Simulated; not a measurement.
**Ir(111) (Fm-3m bulk, slab 7 Å thick) with one Al in place of Ir in a 2 × 2 cell: simulated STM**

Aim: relax Ir(111) (Fm-3m bulk, slab 7 Å thick) with one Al in place of Ir in a 2 × 2 cell, then simulate its STM images at several biases.

Program: an electronic-structure code. Level of theory: DFT PBE, scalar-relativistic, plane waves, PAW. These are calculated values, not measurements.

## (1) The structure to begin with

Symmetry: P3m1, No. 156, trigonal system. Conventional cell: a = 5.430 Å, b = 5.430 Å, c = 26.650 Å, α = 90.00°, β = 90.00°, γ = 120.00°. Ir (site symmetry 3m) has 9 Ir at 2.71 Å as nearest neighbours. Ir (site symmetry m) is surrounded by 9 Ir at 2.71 Å. Ir (site symmetry m) is surrounded by 12 Ir at 2.71 Å. Ir (site symmetry 3m) has 12 Ir at 2.71 Å as nearest neighbours. Around Ir (site symmetry m) lie 11 Ir at 2.71 Å and 1 Al at 2.71 Å. Al (site symmetry 3m) is surrounded by 9 Ir at 2.71 Å. Ir (site symmetry m) has 7 Ir at 2.71 Å and 2 Al at 2.71 Å as nearest neighbours.

Structure file:

```
CELL_PARAMETERS angstrom
5.42973 0.00000 0.00000
-2.71487 4.70229 0.00000
0.00000 0.00000 26.65004
ATOMIC_POSITIONS crystal
Ir 0.33333 0.16667 0.37523
Ir 0.33333 0.66667 0.37523
Ir 0.83333 0.16667 0.37523
Ir 0.83333 0.66667 0.37523
Ir 0.16667 0.33333 0.45841
Ir 0.16667 0.83333 0.45841
Ir 0.66667 0.33333 0.45841
Ir 0.66667 0.83333 0.45841
Ir 0.00000 0.00000 0.54159
Ir 0.00000 0.50000 0.54159
Ir 0.50000 0.00000 0.54159
Ir 0.50000 0.50000 0.54159
Al 0.33333 0.16667 0.62477
Ir 0.33333 0.66667 0.62477
Ir 0.83333 0.16667 0.62477
Ir 0.83333 0.66667 0.62477
```

Slab cut from the bulk at the bulk's listed lattice constants, lower half held.

## (2) Relaxing the atoms

Input file input.yaml:

```yaml
crystal:
  lattice:
    - [5.42973156, 0.0, 0.0]
    - [-2.71486578, 4.70228546, 0.0]
    - [0.0, 0.0, 26.6500358979]
  atoms:
    - { symbol: Ir, position: [0.333333335, 0.166666665, 0.3752340161] }
    - { symbol: Ir, position: [0.333333335, 0.666666665, 0.3752340161] }
    - { symbol: Ir, position: [0.833333335, 0.166666665, 0.3752340161] }
    - { symbol: Ir, position: [0.833333335, 0.666666665, 0.3752340161] }
    - { symbol: Ir, position: [0.166666665, 0.333333335, 0.4584113387] }
    - { symbol: Ir, position: [0.166666665, 0.833333335, 0.4584113387] }
    - { symbol: Ir, position: [0.666666665, 0.333333335, 0.4584113387] }
    - { symbol: Ir, position: [0.666666665, 0.833333335, 0.4584113387] }
    - { symbol: Ir, position: [0.0, 0.0, 0.5415886613] }
    - { symbol: Ir, position: [0.0, 0.5, 0.5415886613] }
    - { symbol: Ir, position: [0.5, 0.0, 0.5415886613] }
    - { symbol: Ir, position: [0.5, 0.5, 0.5415886613] }
    - { symbol: Al, position: [0.333333335, 0.166666665, 0.6247659839] }
    - { symbol: Ir, position: [0.333333335, 0.666666665, 0.6247659839] }
    - { symbol: Ir, position: [0.833333335, 0.166666665, 0.6247659839] }
    - { symbol: Ir, position: [0.833333335, 0.666666665, 0.6247659839] }
basis:
  ecutwfc: 420.0
  fft_grid_basis: typed
kpoints:
  mp_grid: { grid: [6, 6, 1] }
hamiltonian:
  xc: pbe
  pseudopotentials: { kind: paw }
scf:
  occupations: { method: gaussian, width: 0.1 }
output:
  forces: true
  eigenvalues: true
efield:
  axis: 3
  dipole_correction: true
  ramp_width: 0.04
relax:
  adjacent_minimum: "off"
  f_tol: 0.04
  max_steps: 40
  constraints: [{ sites: [0, 1, 2, 3, 4, 5, 6, 7] }]
```

Launch:

```bash
dft run input.yaml --threads 4 --pin off --max-ram 8847MiB --backend cpu --events-out ev --progress --plain --runs-dir out
```

What it wrote:

```text
Warning: RAYON_NUM_THREADS=4 ignored (pool sized by the plan → 4); use --threads N
Engine: dft, aarch64-unknown-linux-gnu
Pseudopotentials: kind: paw
Pseudopotential: Ir, paw, valence charge 17, recommended cutoff 420 eV (normal), Ir.paw
Pseudopotential: Al, paw, valence charge 3, recommended cutoff 420 eV (normal), Al.paw
Functional definition: PBE
  parameter kappa = 0.804
  parameter beta = 0.06672455060314922
  exchange = pbe_x(kappa = kappa, mu = beta*pi^2/3)
  correlation = pbe_c(beta = beta)
Crystal: 16 atoms, lattice volume = 680.433 Å³
Basis set: ecut = 420 eV, 13271 PW (Γ), exchange–correlation on 80×80×360 points (8 copies of the dense FFT grid, shifted against one another)
Bands: 155, of which v1, the nominal top of the filled ones, is band 129 counted from 1 (128 counted from 0)
Symmetry: 6 space group operations
Space group: P3m1 (ITA 156), of the structure as read, at distance tolerance 8.8e-5 Å
k-points: 7 of 36 (time reversal used)
Non-local potential: Ir, projectors of the file, l = 0: 3, l = 1: 2, l = 2: 2, l = 3: 1
Non-local potential: Al, projectors of the file, l = 0: 2, l = 1: 2, l = 2: 1
PAW form: soft (Blöchl's): semilocal exchange-correlation on the pseudo side does not see the compensation charge
PAW one-centre angular grid: Ir, 590 points (default); XC on 64 Gauss nodes
PAW one-centre angular grid: Al, 110 points (default); XC on 64 Gauss nodes
Initial density: superposition of atomic densities (neutral atoms: chi_scale 0, normalization atom), corrected by the library's trained network
Initial wavefunctions: pseudopotential atomic-orbital guess
Functional: x = pbe(κ = 0.804, μ = 0.2195149727645171), c = pbe(β = 0.06672455060314922)
SCF iter   1: F=—  HF=-179561.766056 eV  |F-HF|=—  |Δ(HF+E_count)|=         —  Δρ=7.26e-3  dr2=2.15e0  ethr=1.77e-3  p=0.035 e·Å  D=9.22e-3 V/Å  ΔV_dip=-0.25 eV  dr2_dipole=1.56e-1  V_vac-E_F(+/−)=4.96/5.20 eV  ⟨swp⟩=8.3  Hψ=4859  notcnv=0  defer=11
efield: sawtooth ramp at fractional position 0.9800 (placed from the atoms, in the widest stretch of the axis that holds none; the zero of the levels goes with the place), width 0.0400; the density the first Hamiltonian is built on has a dipole p = 0.035 e·Å; the dipole correction subtracts the counter field D = 9.22e-3 V/Å, which shifts the + side's vacuum level by -0.25 eV against the − side's; the planar-averaged density in the ramp window peaks in size at 4.4e-6 e/Å³
preconditioner: auto → LDOS  [metal: Δε(μ)=0.045 eV  Ē_g=6.068 eV  σ=0.100 eV  W_gap=0.25  n_scr=126 (ndim 8)  ℏωp=16.7 eV  f_vac=0.608  D(μ)=14.80/eV (n_scr^D=94)  β→1.0]
SCF iter   2: F=—  HF=-179561.752652 eV  |F-HF|=—  |Δ(HF+E_count)|=   1.34e-2  Δρ=3.90e-3  dr2=5.10e-1  ethr=8.35e-4  p=0.029 e·Å  D=7.66e-3 V/Å  ΔV_dip=-0.20 eV  dr2_dipole=5.68e-2  V_vac-E_F(+/−)=5.26/5.46 eV  ⟨swp⟩=1.3  Hψ=1258  notcnv=0  defer=66
SCF iter   3: F=—  HF=-179561.728992 eV  |F-HF|=—  |Δ(HF+E_count)|=   2.37e-2  Δρ=7.74e-4  dr2=1.68e-2  ethr=1.98e-4  p=0.033 e·Å  D=8.91e-3 V/Å  ΔV_dip=-0.24 eV  dr2_dipole=1.77e-3  V_vac-E_F(+/−)=5.24/5.47 eV  ⟨swp⟩=1.9  Hψ=1206  notcnv=0  defer=66
SCF iter   4: F=—  HF=-179561.730298 eV  |F-HF|=—  |Δ(HF+E_count)|=   1.31e-3  Δρ=2.03e-4  dr2=7.31e-4  ethr=6.49e-6  p=0.033 e·Å  D=8.66e-3 V/Å  ΔV_dip=-0.23 eV  dr2_dipole=1.50e-6  V_vac-E_F(+/−)=5.26/5.49 eV  ⟨swp⟩=2.3  Hψ=1584  notcnv=0  defer=54
SCF iter   5: F=—  HF=-179561.730335 eV  |F-HF|=—  |Δ(HF+E_count)|=   3.74e-5  Δρ=6.93e-5  dr2=1.12e-4  ethr=2.84e-7  p=0.032 e·Å  D=8.50e-3 V/Å  ΔV_dip=-0.23 eV  dr2_dipole=4.74e-6  V_vac-E_F(+/−)=5.27/5.49 eV  ⟨swp⟩=2.6  Hψ=1718  notcnv=0  defer=50
SCF iter   6: F=-179561.730331 eV  HF=-179561.730340 eV  |F-HF|=9.10e-6  |Δ(HF+E_count)|=   4.85e-6  Δρ=2.89e-5  dr2=1.68e-5  ethr=1.55e-8  p=0.032 e·Å  D=8.49e-3 V/Å  ΔV_dip=-0.23 eV  dr2_dipole=8.29e-8  V_vac-E_F(+/−)=5.27/5.50 eV  ⟨swp⟩=15.6  Hψ=5950  notcnv=0
SCF 1 converged in 6 iterations: F = -179561.730331 eV  dr2 = 1.68e-5
relax step   1: F+E_penalty+E_count = -179561.73033077 eV  Δ(F+E_penalty+E_count) = +0.000e0 eV  max|allowed force component| = 4.983e-1 eV/Å  Δτ_max = 0.0000 Å  (6 SCF iters, dr2 threshold 4.00e-5 eV, accepted)
[... 12 lines left out ...]
relax step   2: F+E_penalty+E_count = -179561.75279035 eV  Δ(F+E_penalty+E_count) = -2.246e-2 eV  max|allowed force component| = 3.835e-1 eV/Å  Δτ_max = 0.0790 Å  (6 SCF iters, dr2 threshold 1.55e-5 eV, accepted)
[... 9 lines left out ...]
relax step   3: F+E_penalty+E_count = -179561.77310911 eV  Δ(F+E_penalty+E_count) = -2.032e-2 eV  max|allowed force component| = 4.687e-2 eV/Å  Δτ_max = 0.0383 Å  (6 SCF iters, dr2 threshold 9.19e-6 eV, accepted)
[... 9 lines left out ...]
relax step   4: F+E_penalty+E_count = -179561.77368362 eV  Δ(F+E_penalty+E_count) = -5.745e-4 eV  max|allowed force component| = 4.806e-3 eV/Å  Δτ_max = 0.0160 Å  (6 SCF iters, accepted)
SCF converged after 6 iterations
Free energy (F): -179561.773684 eV
Harris-Foulkes:  -179561.773684 eV  (|F-HF|=1.14e-7)
Internal energy: -179561.698329 eV  (E = F + TS)
E sigma→0 (E₀):  -179561.736007 eV
Entropy (-TS):   -0.075354 eV (-4.710 meV/atom)
Fermi energy:    4.606275 eV
Dipole field:    D = 0.010417 V/Å  (p = 0.039173 e·Å, saw-weighted, corrected)
Work function:   Φ+ = 5.2360 eV   Φ− = 5.5136 eV
Levels:          The Fermi level and band energies are counted from a zero that moves with the ramp; work functions are not
--- Per-component energies (eV) ---
  E_band       = -6531.614844
  E_kinetic    = 9348.959883
  E_local      = -505133.479446  (includes V_loc(G=0)·N_el)
  E_nonlocal   = 1102.983091
  E_hartree    = 248073.034929
  E_xc         = -4047.849574
  E_vxc        = -4514.616010  (∫ρ·V_xc dr)
  E_paw        = -138818.299813  (= ΣΔE_a)
  E_vpaw       = -3482.025739  (= ΣTr[D̂ρ^β])
  E_aug_tail   = 0.000828  (compensation charges beyond the density's cutoff)
  E_efield     = 0.000204  (sawtooth field / dipole correction)
  E_vefield    = 0.488460  (∫n·V_field dr)
  E_ewald      = 209912.951568
  E_smearing   = -0.075354  (= −TS)
  E_closure    = -0.000000  (closes the sum)
  Σ components = -179561.773684   (vs F -179561.773684, Δ=0.00e0)
--- Forces (eV/Å), atoms counted from 1 ---
  atom   1  Ir     0.00000000    -0.00000000     0.24693395
  atom   2  Ir     0.04180819     0.02413797     0.16363745
  atom   3  Ir     0.00000000    -0.04827594     0.16363745
  atom   4  Ir    -0.04180819     0.02413797     0.16363745
  atom   5  Ir     0.04994854    -0.02883780    -0.06514327
  atom   6  Ir     0.00000000     0.05767561    -0.06514327
  atom   7  Ir    -0.04994854    -0.02883780    -0.06514327
  atom   8  Ir    -0.00000000    -0.00000000    -0.55324114
  atom   9  Ir     0.00079627     0.00045973     0.00167174
  atom  10  Ir    -0.00000000     0.00000000     0.00480125
  atom  11  Ir    -0.00079627     0.00045973     0.00167174
  atom  12  Ir     0.00000000    -0.00091945     0.00167174
  atom  13  Al    -0.00000000    -0.00000000     0.00480578
  atom  14  Ir    -0.00273571    -0.00157946    -0.00128158
  atom  15  Ir    -0.00000000     0.00315892    -0.00128158
  atom  16  Ir     0.00273571    -0.00157946    -0.00128158
  max |Σ_I F_I| component: 4.72e-5 eV/Å
--- Band table (eV; the first three rows and the last of 7) ---
  k-point 0: bands = ["-88.2889", "-88.2058", "-88.1844", "-88.1711", "-88.1711", "-88.0417", "-88.0119", "-88.0119", "-87.6938", "-87.6505", "-87.6505", "-87.6503", "-87.3680", "-87.3352", "-87.3352", "-45.4532", "-45.4532", "-45.4224", "-45.3556", "-45.3556", "-45.3400", "-45.2991", "-45.1213", "-45.0815", "-45.0815", "-45.0334", "-44.9768", "-44.9768", "-44.9496", "-44.8889", "-44.8816", "-44.8816", "-44.8448", "-44.8285", "-44.8285", "-44.8210", "-44.8210", "-44.7983", "-44.7905", "-44.7905", "-44.6360", "-44.6360", "-44.6050", "-44.4399", "-44.4399", "-44.4346", "-44.4239", "-44.3852", "-44.3834", "-44.3834", "-44.3077", "-44.3077", "-44.2948", "-44.2948", "-44.2247", "-44.1936", "-44.1936", "-44.0312", "-44.0312", "-43.9821", "-5.8065", "-4.3902", "-3.1487", "-3.0905", "-2.8596", "-2.8596", "-2.8395", "-2.7652", "-2.7419", "-2.7419", "-2.2232", "-2.2232", "-2.1453", "-1.8586", "-1.7919", "-1.7919", "-1.7495", "-1.0027", "-1.0027", "-0.7955", "-0.3993", "-0.3993", "0.3883", "0.5232", "0.5232", "0.6665", "0.6770", "0.8992", "0.8992", "1.0009", "1.0009", "1.0061", "1.0888", "1.0888", "1.2279", "1.3994", "1.3994", "1.6610", "1.6610", "1.7347", "1.8839", "1.8839", "2.2403", "2.4894", "2.4894", "2.5847", "2.8804", "2.8804", "3.0818", "3.2482", "3.2482", "3.7007", "3.7007", "3.7606", "3.8204", "3.8204", "4.1510", "4.1510", "4.2623", "4.5308", "4.5308", "4.5432", "4.5996", "4.5996", "4.7076", "5.1331", "5.1331", "5.2606", "5.3961", "5.4511", "5.4511", "5.6497", "5.6497", "5.6818", "5.7119", "5.7119", "5.9144", "5.9144", "5.9402", "6.2727", "6.2727", "6.2752", "6.5978", "6.8604", "6.8604", "6.9963", "7.7641", "7.9122", "7.9122", "8.2606", "8.2606", "8.3422", "8.7559", "9.5185", "9.8588"]
[... 3 lines left out ...]
--- Relaxed structure (4 steps of the walk, 4 accepted, 0 SCFs on fresh bases) ---
  F+E_penalty+E_count = -179561.77368362 eV   max|allowed force component| = 4.806e-3 eV/Å
  atoms:
    - { symbol: Ir, position: [0.33333333333333337, 0.16666666666666666, 0.37523401609999996] }
    - { symbol: Ir, position: [0.33333333333333337, 0.6666666666666666, 0.37523401609999996] }
    - { symbol: Ir, position: [0.8333333333333333, 0.16666666666666657, 0.37523401609999996] }
    - { symbol: Ir, position: [0.8333333333333333, 0.6666666666666666, 0.37523401609999996] }
    - { symbol: Ir, position: [0.1666666666666666, 0.33333333333333337, 0.45841133869999995] }
    - { symbol: Ir, position: [0.16666666666666657, 0.8333333333333333, 0.45841133869999995] }
    - { symbol: Ir, position: [0.6666666666666667, 0.33333333333333337, 0.45841133869999995] }
    - { symbol: Ir, position: [0.6666666666666667, 0.8333333333333333, 0.45841133869999995] }
    - { symbol: Ir, position: [0.0006496270211982512, 0.0003248135105990891, 0.5416888654697903] }
    - { symbol: Ir, position: [5.551115123125783e-17, 0.5, 0.5424056169969874] }
    - { symbol: Ir, position: [0.49967518648940085, 0.00032481351059908897, 0.5416888654697903] }
    - { symbol: Ir, position: [0.4996751864894009, 0.49935037297880175, 0.5416888654697903] }
    - { symbol: Al, position: [0.33333333333333337, 0.16666666666666666, 0.6285675586499554] }
    - { symbol: Ir, position: [0.3311784502615239, 0.6655892251307619, 0.6239497582741388] }
    - { symbol: Ir, position: [0.834410774869238, 0.16882154973847596, 0.6239497582741388] }
    - { symbol: Ir, position: [0.834410774869238, 0.6655892251307619, 0.6239497582741388] }
```

Wall time 94 s (4 threads of Arm Neoverse V1, shared host); peak memory 2.3 GiB.

Relaxation path:

| step | energy from step 1 (eV/cell) | largest force component (eV/Å) |
| --- | --- | --- |
| 1 | 0.0000 | 0.4983 |
| 2 | -0.0225 | 0.3835 |
| 3 | -0.0428 | 0.0469 |
| 4 | -0.0434 | 0.0048 |

Step 1 is the start.

The cell repeats along c, and a dipole correction in the vacuum removes the field between the copies.

Atoms 1, 2, 3, 4, 5, 6, 7, 8 (counted from 1; the input counts from 0) are held at their places.

Read from this run: work function 5.24 eV (top face), 5.51 eV (bottom face); dipole along +c 0.039 e·Å per cell.

(Part 1 of 2 ends here.)
